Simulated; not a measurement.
# TlBi2: response to strain, displacements and fields

Aim: for TlBi2, relax to small forces and stress, compute electron–phonon coupling and what follows from it and compute the phonon dispersion and the harmonic thermodynamics.

Program: an electronic-structure code. Level of theory: DFT PBE, scalar-relativistic, plane waves, PAW. These are calculated values, not measurements.

1 further run of the same task is left out (set aside as unsound or not needed).

**What was measured.**

Bismuth forms honeycomb layers with thallium between them, and the Bi–Bi distances within and between layers are nearly equal, which the source takes as a sign of three-dimensional character [1]. Rietveld refinement of powder X-ray data gives $a = 5.68 \pm 0.02$ Å and $c = 3.37 \pm 0.01$ Å [1].

The polycrystals were made with excess Tl to offset losses, annealed at 210 °C and quenched [1]. They are metallic, with a resistivity of about 103.7 $\mu\Omega$ cm at 300 K, of which about 40 $\mu\Omega$ cm is residual [1]. Bulk superconductivity sets in at 6.2 K [1].

With superconductivity suppressed at 2 T, the specific heat below 4 K gives a Sommerfeld coefficient of 8.63 mJ/(mol K$^2$) and a Debye temperature of 104 K, against 83 K from resistivity [1]. The electron–phonon coupling, $\lambda = 1.38$, is derived from the transition temperature and specific-heat jump, with $\mu^* = 0.121$ adopted from earlier work [1]. Taken at face value, it puts the measured Sommerfeld coefficient at about 2.4 times the bare band value.

Sources

[1] "Superconductivity in TlBi$_2$ with a large Kadowaki-Woods ratio" (2022, arXiv:2204.04863)

The values used for the comparison:

“Superconductivity in TlBi2 with a large Kadowaki-Woods ratio”, 2022, arxiv:2204.04863 reports, for a powder of TlBi2: lattice constant a 5.68 ± 0.02 Å; lattice constant c 3.37 ± 0.01 Å.

How close the calculation comes is told below.

## 1. The structure to begin with

The structure is hexagonal, space group P6/mmm (No. 191). Conventional cell: a = 5.765 Å, b = 5.765 Å, c = 3.395 Å, α = 90.00°, β = 90.00°, γ = 120.00°. Tl (site symmetry 6/mmm) has 2 Tl at 3.40 Å and 12 Bi at 3.74 Å as nearest neighbours. Bi (site symmetry -6m2) has 5 Bi at 3.33 to 3.40 Å and 6 Tl at 3.74 Å as nearest neighbours.

Coordinates:

```
Tl Bi
1.0
     5.76528    0.00000    0.00000
    -2.88264    4.99288    0.00000
     0.00000    0.00000    3.39547
Tl Bi
1 2
Direct
  0.00000 0.00000 0.00000
  0.66667 0.33333 0.50000
  0.33333 0.66667 0.50000
```

It goes back to an entry of the Materials Project.

It is the result of an earlier relaxation at this level (volume 32.58 Å³/atom; gap on the mesh: none (metal)).

## 2. Relaxing to 0.001 eV/Å, with the smearing for a metal

Response runs need a geometry at rest under their own mesh and occupations; hence this stricter relaxation.

input.yaml

```yaml
crystal:
  lattice:
    - [5.7652832219, 0.0, 0.0]
    - [-2.8826416109, 4.9928817301, 0.0]
    - [0.0, 0.0, 3.3954705363]
  atoms:
    - { symbol: Tl, position: [0.0, 0.0, 0.0] }
    - { symbol: Bi, position: [0.6666666667, 0.3333333333, 0.5] }
    - { symbol: Bi, position: [0.3333333333, 0.6666666667, 0.5] }
basis:
  ecutwfc: 420
kpoints:
  mp_grid: { grid: [10, 10, 12] }
hamiltonian:
  xc: pbe
scf:
  occupations: { method: fermi_dirac, width: 0.15 }
output:
  forces: true
  stress: true
  eigenvalues: true
relax:
  adjacent_minimum: "off"
  f_tol: 0.001
  max_steps: 60
  cell: { stress_tol: 0.01 }
```

Started as:

```
$ dft run input.yaml --threads 4 --pin off --max-ram 10240MiB --backend cpu --events-out ev --progress --plain --runs-dir out
```

Standard output:

```text
Warning: RAYON_NUM_THREADS=4 ignored (pool sized by the plan → 4); use --threads N
band count auto-derived: 27 (N_el = 43.0; filled up to band 22; 26 by the electrons, moments and atoms)
Engine: dft, aarch64-unknown-linux-gnu
Pseudopotentials: kind: paw
Pseudopotential: Tl, paw, valence charge 13, recommended cutoff 420 eV (normal), Tl.paw
Pseudopotential: Bi, paw, valence charge 15, recommended cutoff 420 eV (normal), Bi.paw
Functional definition: PBE
  parameter kappa = 0.804
  parameter beta = 0.06672455060314922
  exchange = pbe_x(kappa = kappa, mu = beta*pi^2/3)
  correlation = pbe_c(beta = beta)
Crystal: 3 atoms, lattice volume = 97.740 Å³
Basis set: ecut = 420 eV, 1907 PW (Γ), exchange–correlation on 80×80×48 points (8 copies of the dense FFT grid, shifted against one another)
Bands: 27, of which v1, the nominal top of the filled ones, is band 22 counted from 1 (21 counted from 0)
Symmetry: 24 space group operations
Space group: P6/mmm (ITA 191), of the structure as read, at distance tolerance 4.6e-5 Å
k-points: 98 of 1200
Non-local potential: Tl, projectors of the file, l = 0: 2, l = 1: 2, l = 2: 2, l = 3: 1
Non-local potential: Bi, projectors of the file, l = 0: 2, l = 1: 2, l = 2: 2, l = 3: 2
PAW form: soft (Blöchl's): semilocal exchange-correlation on the pseudo side does not see the compensation charge
PAW one-centre angular grid: Tl, 590 points (default); XC on 64 Gauss nodes
PAW one-centre angular grid: Bi, 590 points (default); XC on 64 Gauss nodes
Initial density: superposition of atomic densities (neutral atoms: chi_scale 0, normalization atom), corrected by the library's trained network
Initial wavefunctions: pseudopotential atomic-orbital guess
Functional: x = pbe(κ = 0.804, μ = 0.2195149727645171), c = pbe(β = 0.06672455060314922)
SCF iter   1: F=—  HF=-36237.350524 eV  |F-HF|=—  |Δ(HF+E_count)|=         —  Δρ=1.11e-3  dr2=1.83e-3  ethr=1.77e-3  ⟨swp⟩=6.2  Hψ=11796  notcnv=0
preconditioner: auto → Kerker (q_TF=auto, 2.379 Å⁻¹)  [metal: Δε(μ)=0.016 eV  Ē_g=17.786 eV  σ=0.150 eV  W_gap=0.03  n_scr=26 (ndim 8)  ℏωp=24.6 eV  f_vac=0.000  D(μ)=1.73/eV (n_scr^D=6)]
SCF iter   2: F=—  HF=-36237.348721 eV  |F-HF|=—  |Δ(HF+E_count)|=   1.80e-3  Δρ=5.89e-4  dr2=4.88e-4  ethr=4.25e-6  ⟨swp⟩=2.1  Hψ=5585  notcnv=0
SCF iter   3: F=—  HF=-36237.348800 eV  |F-HF|=—  |Δ(HF+E_count)|=   7.88e-5  Δρ=2.51e-4  dr2=1.13e-4  ethr=1.13e-6  ⟨swp⟩=2.4  Hψ=3478  notcnv=0
SCF iter   4: F=—  HF=-36237.348806 eV  |F-HF|=—  |Δ(HF+E_count)|=   6.28e-6  Δρ=8.26e-5  dr2=7.29e-6  ethr=2.62e-7  ⟨swp⟩=2.0  Hψ=3338  notcnv=0
SCF iter   5: F=—  HF=-36237.348779 eV  |F-HF|=—  |Δ(HF+E_count)|=   2.76e-5  Δρ=2.17e-5  dr2=4.14e-7  ethr=1.70e-8  ⟨swp⟩=2.0  Hψ=4742  notcnv=0
SCF iter   6: F=-36237.348779 eV  HF=-36237.348779 eV  |F-HF|=2.60e-8  |Δ(HF+E_count)|=   1.21e-7  Δρ=7.03e-6  dr2=3.76e-8  ethr=2.33e-10  ⟨swp⟩=6.4  Hψ=12955  notcnv=0
SCF 1 converged in 6 iterations: F = -36237.348779 eV  dr2 = 3.76e-8
relax step   1: F+E_penalty+E_count = -36237.34877879 eV  Δ(F+E_penalty+E_count) = +0.000e0 eV  max|allowed force component| = 9.252e-17 eV/Å  Δτ_max = 0.0000 Å  P = +0.088 GPa  Ω = 97.740 Å³  (6 SCF iters, dr2 threshold 1.00e-7 eV, accepted)
Crystal: 3 atoms, lattice volume = 97.978 Å³
Initial density: handed on by an earlier stage of this run
Initial wavefunctions: those handed on with the density
iter 1 solved again at ethr=1.55e-7 eV; its pass at ethr=3.10e-3 eV (dr2=6.68e-5 eV) is discarded
SCF iter   1: F=—  HF=-36237.349075 eV  |F-HF|=—  |Δ(HF+E_count)|=         —  Δρ=8.75e-5  dr2=2.92e-5  ethr=1.55e-7  ⟨swp⟩=3.0  Hψ=15029  notcnv=0
preconditioner: auto → Kerker (q_TF=auto, 2.378 Å⁻¹)  [metal: Δε(μ)=0.008 eV  Ē_g=17.777 eV  σ=0.150 eV  W_gap=0.01  n_scr=26 (ndim 8)  ℏωp=24.6 eV  f_vac=0.000  D(μ)=1.73/eV (n_scr^D=6)]
SCF iter   2: F=—  HF=-36237.349053 eV  |F-HF|=—  |Δ(HF+E_count)|=   2.19e-5  Δρ=6.11e-5  dr2=1.51e-5  ethr=6.78e-8  ⟨swp⟩=1.0  Hψ=2646  notcnv=0
SCF iter   3: F=-36237.349048 eV  HF=-36237.349048 eV  |F-HF|=3.90e-9  |Δ(HF+E_count)|=   4.34e-6  Δρ=1.18e-5  dr2=1.65e-7  ethr=3.86e-10  ⟨swp⟩=5.8  Hψ=14250  notcnv=0
SCF 2 converged in 3 iterations: F = -36237.349048 eV  dr2 = 1.65e-7
relax step   2: F+E_penalty+E_count = -36237.34904824 eV  Δ(F+E_penalty+E_count) = -2.694e-4 eV  max|allowed force component| = 8.018e-17 eV/Å  Δτ_max = 0.0000 Å  P = -0.009 GPa  Ω = 97.978 Å³  energy of the carried Pulay correction = -5.123e-5 eV  (3 SCF iters, dr2 threshold 1.66e-7 eV, accepted)
Crystal: 3 atoms, lattice volume = 98.001 Å³
Basis set: ecut = 420 eV, 1919 PW (Γ), exchange–correlation on 80×80×48 points (8 copies of the dense FFT grid, shifted against one another)
iter 1 solved again at ethr=1.44e-7 eV; its pass at ethr=3.10e-3 eV (dr2=6.20e-5 eV) is discarded
SCF iter   1: F=—  HF=-36237.349197 eV  |F-HF|=—  |Δ(HF+E_count)|=         —  Δρ=6.73e-5  dr2=1.59e-5  ethr=1.44e-7  ⟨swp⟩=3.0  Hψ=14954  notcnv=0
preconditioner: auto → Kerker (q_TF=auto, 2.378 Å⁻¹)  [metal: Δε(μ)=0.011 eV  Ē_g=17.773 eV  σ=0.150 eV  W_gap=0.02  n_scr=26 (ndim 8)  ℏωp=24.6 eV  f_vac=0.000  D(μ)=1.72/eV (n_scr^D=6)]
SCF iter   2: F=—  HF=-36237.349164 eV  |F-HF|=—  |Δ(HF+E_count)|=   3.30e-5  Δρ=4.77e-5  dr2=8.34e-6  ethr=3.70e-8  ⟨swp⟩=1.0  Hψ=2646  notcnv=0
SCF iter   3: F=—  HF=-36237.349161 eV  |F-HF|=—  |Δ(HF+E_count)|=   2.34e-6  Δρ=9.33e-6  dr2=1.08e-7  ethr=1.94e-8  ⟨swp⟩=2.0  Hψ=3106  notcnv=0
SCF iter   4: F=-36237.349161 eV  HF=-36237.349161 eV  |F-HF|=2.64e-9  |Δ(HF+E_count)|=   1.66e-8  Δρ=3.18e-6  dr2=1.14e-8  ethr=4.34e-11  ⟨swp⟩=6.5  Hψ=12811  notcnv=0
SCF 3 converged in 4 iterations: F = -36237.349161 eV  dr2 = 1.14e-8
relax step   3: F+E_penalty+E_count = -36237.34916144 eV  Δ(F+E_penalty+E_count) = -1.132e-4 eV  max|allowed force component| = 1.480e-16 eV/Å  Δτ_max = 0.0000 Å  P = -0.017 GPa  Ω = 98.001 Å³  energy of the carried Pulay correction = -5.534e-5 eV  (4 SCF iters, dr2 threshold 1.87e-8 eV, accepted)
Crystal: 3 atoms, lattice volume = 97.957 Å³
iter 1 solved again at ethr=4.40e-9 eV; its pass at ethr=3.10e-3 eV (dr2=1.89e-6 eV) is discarded
SCF iter   1: F=—  HF=-36237.349195 eV  |F-HF|=—  |Δ(HF+E_count)|=         —  Δρ=9.66e-6  dr2=1.90e-7  ethr=4.40e-9  ⟨swp⟩=3.0  Hψ=15355  notcnv=0
preconditioner: auto → Kerker (q_TF=auto, 2.378 Å⁻¹)  [metal: Δε(μ)=0.010 eV  Ē_g=17.774 eV  σ=0.150 eV  W_gap=0.02  n_scr=26 (ndim 8)  ℏωp=24.6 eV  f_vac=0.000  D(μ)=1.72/eV (n_scr^D=6)]
SCF iter   2: F=—  HF=-36237.349177 eV  |F-HF|=—  |Δ(HF+E_count)|=   1.79e-5  Δρ=6.60e-6  dr2=9.83e-8  ethr=4.41e-10  ⟨swp⟩=1.0  Hψ=2647  notcnv=0
SCF iter   3: F=—  HF=-36237.349177 eV  |F-HF|=—  |Δ(HF+E_count)|=   2.58e-8  Δρ=1.37e-6  dr2=2.75e-9  ethr=2.29e-10  ⟨swp⟩=2.0  Hψ=3477  notcnv=0
SCF iter   4: F=-36237.349177 eV  HF=-36237.349177 eV  |F-HF|=3.64e-11  |Δ(HF+E_count)|=  1.60e-10  Δρ=4.22e-7  dr2=2.25e-10  ethr=3.81e-12  ⟨swp⟩=5.0  Hψ=10192  notcnv=0
SCF 4 converged in 4 iterations: F = -36237.349177 eV  dr2 = 2.25e-10
relax step   4: F+E_penalty+E_count = -36237.34917710 eV  Δ(F+E_penalty+E_count) = -1.566e-5 eV  max|allowed force component| = 1.480e-16 eV/Å  Δτ_max = 0.0000 Å  P = -0.000 GPa  Ω = 97.957 Å³  energy of the carried Pulay correction = -4.564e-5 eV  (4 SCF iters, dr2 threshold 1.64e-9 eV, accepted)
Initial wavefunctions: pseudopotential atomic-orbital guess (no wavefunctions were taken with the density)
iter 1 solved again at ethr=1.75e-7 eV; its pass at ethr=3.10e-3 eV (dr2=7.51e-5 eV) is discarded
SCF iter   1: F=—  HF=-36237.349201 eV  |F-HF|=—  |Δ(HF+E_count)|=         —  Δρ=4.59e-5  dr2=5.04e-8  ethr=1.75e-7  ⟨swp⟩=3.2  Hψ=19892  notcnv=0
SCF iter   2: F=—  HF=-36237.349220 eV  |F-HF|=—  |Δ(HF+E_count)|=   1.87e-5  Δρ=2.32e-5  dr2=1.31e-8  ethr=1.17e-10  ⟨swp⟩=2.8  Hψ=5282  notcnv=0
SCF iter   3: F=—  HF=-36237.349225 eV  |F-HF|=—  |Δ(HF+E_count)|=   5.20e-6  Δρ=4.46e-7  dr2=1.11e-10  ethr=3.04e-11  ⟨swp⟩=1.9  Hψ=3258  notcnv=0
SCF iter   4: F=—  HF=-36237.349225 eV  |F-HF|=—  |Δ(HF+E_count)|=  2.47e-10  Δρ=1.73e-7  dr2=2.06e-11  ethr=1.00e-12  ⟨swp⟩=2.0  Hψ=4425  notcnv=0
SCF iter   5: F=—  HF=-36237.349225 eV  |F-HF|=—  |Δ(HF+E_count)|=  1.46e-11  Δρ=4.44e-8  dr2=3.36e-12  ethr=1.00e-12  ⟨swp⟩=1.0  Hψ=2646  notcnv=0
SCF iter   6: F=-36237.349225 eV  HF=-36237.349225 eV  |F-HF|=7.28e-12  |Δ(HF+E_count)|=  7.28e-12  Δρ=1.97e-8  dr2=2.83e-13  ethr=1.00e-12  ⟨swp⟩=5.4  Hψ=11277  notcnv=0
SCF 5 converged in 6 iterations: F = -36237.349225 eV  dr2 = 2.83e-13
relax step   5: F+E_penalty+E_count = -36237.34922490 eV  Δ(F+E_penalty+E_count) = -4.780e-5 eV  max|allowed force component| = 1.480e-16 eV/Å  Δτ_max = 0.0000 Å  P = -0.000 GPa  Ω = 97.957 Å³  stress off target by 7.30e-4 GPa  SCF on the basis re-selected at this cell (its energy is not comparable with the rows above)  (6 SCF iters)
basis re-selected at this cell: Δ(F+E_penalty+E_count) = -4.780e-5 eV, ΔP = -0.000 GPa vs the last step (what re-selecting the basis moved, of the pressure what is left beyond the Pulay correction that the steps carried, after the strain that the cell walked since its last selection, with what the two solves' SCF thresholds leave and, on support functions, any second-order correction that the steps lacked; it is no measure of the basis error at this ecutwfc). This SCF's stress stands 7.30e-4 GPa from its target on what of the cell is left free (relax.cell.stress_tol is 1.00e-2 GPa) and its largest allowed force component is 1.48e-16 eV/Å (relax.f_tol is 1.00e-3 eV/Å): within both
SCF converged after 6 iterations
Free energy (F): -36237.349225 eV
Harris-Foulkes:  -36237.349225 eV  (|F-HF|=7.28e-12)
Internal energy: -36237.224510 eV  (E = F + TS)
E sigma→0 (E₀):  -36237.286867 eV
Entropy (-TS):   -0.124715 eV (-41.572 meV/atom)
Fermi energy:    10.251784 eV
--- Per-component energies (eV) ---
  E_band       = -200.776344
  E_kinetic    = 936.311298
  E_local      = -3855.798416  (includes V_loc(G=0)·N_el)
  E_nonlocal   = 1436.428851
  E_hartree    = 1277.858394
  E_xc         = -533.127187
  E_vxc        = -430.230037  (∫ρ·V_xc dr)
  E_paw        = -31489.317996  (= ΣΔE_a)
  E_vpaw       = -843.204016  (= ΣTr[D̂ρ^β])
  E_aug_tail   = -0.000833  (compensation charges beyond the density's cutoff)
  E_ewald      = -4009.578621
  E_smearing   = -0.124715  (= −TS)
  E_closure    = 0.000000  (closes the sum)
  Σ components = -36237.349225   (vs F -36237.349225, Δ=0.00e0)
--- Forces (eV/Å), atoms counted from 1 ---
  atom   1  Tl     0.00000000    -0.00000000    -0.00000000
  atom   2  Bi    -0.00000000    -0.00000000     0.00000000
  atom   3  Bi     0.00000000     0.00000000    -0.00000000
  max |Σ_I F_I| component: 7.40e-17 eV/Å
--- Stress (GPa, compression-positive) ---
       -0.000730      -0.000000      -0.000000
        0.000000      -0.000730       0.000000
       -0.000000       0.000000       0.000621
  P = ⅓ Tr σ = -0.0003 GPa (-0.003 kbar)
--- Band table (eV; the first three rows and the last of 98) ---
  k-point 0: bands = ["-12.7512", "-12.6760", "-12.6760", "-12.6597", "-12.6077", "-12.6077", "-12.5990", "-12.5990", "-12.5617", "-12.5617", "-2.4293", "-1.4909", "-1.2207", "-1.2207", "-1.0891", "-1.0891", "0.3724", "4.2348", "7.1840", "7.1840", "8.4674", "8.4674", "12.4615", "15.4469", "16.5807", "16.5807", "16.7309"]
  k-point 1: bands = ["-12.7397", "-12.6756", "-12.6756", "-12.6472", "-12.6119", "-12.6119", "-12.5987", "-12.5987", "-12.5652", "-12.5652", "-2.3546", "-1.4541", "-1.2174", "-1.2174", "-1.1051", "-1.1051", "0.4413", "4.2879", "7.2560", "7.2560", "8.5753", "8.5753", "11.6028", "14.6000", "16.5249", "16.5249", "17.6038"]
  k-point 2: bands = ["-12.7080", "-12.6746", "-12.6746", "-12.6233", "-12.6233", "-12.6131", "-12.5978", "-12.5978", "-12.5748", "-12.5748", "-2.1367", "-1.3530", "-1.2086", "-1.2086", "-1.1481", "-1.1481", "0.6423", "4.4343", "7.4638", "7.4638", "8.8941", "8.8941", "10.0860", "12.9566", "15.7909", "16.2118", "16.2118"]
  k-point 97: bands = ["-12.7242", "-12.6765", "-12.6634", "-12.6470", "-12.6463", "-12.6379", "-12.6075", "-12.5369", "-12.5048", "-12.4966", "-1.4000", "-1.3689", "-1.1767", "-1.1735", "-0.9674", "0.2367", "0.5024", "5.4371", "6.6043", "6.7585", "6.9219", "10.3992", "10.7854", "11.8536", "13.1091", "13.6142", "14.6369"]
--- Relaxed structure (4 steps of the walk, 4 accepted, 1 SCFs on fresh bases) ---
  F+E_penalty+E_count = -36237.34922490 eV   max|allowed force component| = 1.480e-16 eV/Å   (the final SCF, on the basis selected at the relaxed cell)
  cell:  # Å, volume = 97.9571 Å³
    - [5.755263519934629, -2.8817291176887162e-11, 0.0]
    - [-2.877631759942358, 4.984204413751645, 0.0]
    - [0.0, 0.0, 3.4148758131208297]
  atoms:
    - { symbol: Tl, position: [-4.5115065530376954e-35, -8.571892050123546e-36, 0.0] }
    - { symbol: Bi, position: [0.6666666666666665, 0.33333333333333326, 0.5] }
    - { symbol: Bi, position: [0.3333333333333333, 0.6666666666666665, 0.5] }
```

Run time: 15 s. Hardware: 4 threads of Arm Neoverse V2, shared host; peak memory 0.55 GiB.

Step by step:

```
step  E - E(step 1) (eV/cell)  largest force component (eV/Å)  pressure (GPa)  volume (Å³)
   1                   0.0000                          0.0000            0.09        97.74
   2                  -0.0003                          0.0000           -0.01        97.98
   3                  -0.0004                          0.0000           -0.02        98.00
   4                  -0.0004                          0.0000            0.00        97.96
   5                  -0.0004                          0.0000            0.00        97.96
```

Step 1 is the start. Step 5 repeats the geometry before it on a plane-wave basis chosen anew for that cell, so its energy need not be comparable with the rows above.

|  | before | after | change |
| --- | --- | --- | --- |
| a (Å) | 5.765 | 5.755 | -0.2 % |
| b (Å) | 5.765 | 5.755 | -0.2 % |
| c (Å) | 3.395 | 3.415 | +0.6 % |
| volume (Å³/atom) | 32.58 | 32.65 | +0.2 % |
| shortest distance (Å) | 3.329 | 3.323 | -0.2 % |
| space group (0.01 Å) | P6/mmm | P6/mmm | same |

Forces and stress were held to the start's 24 operations: a distortion of lower symmetry was not tested.

(Part 1 of 2 ends here.)
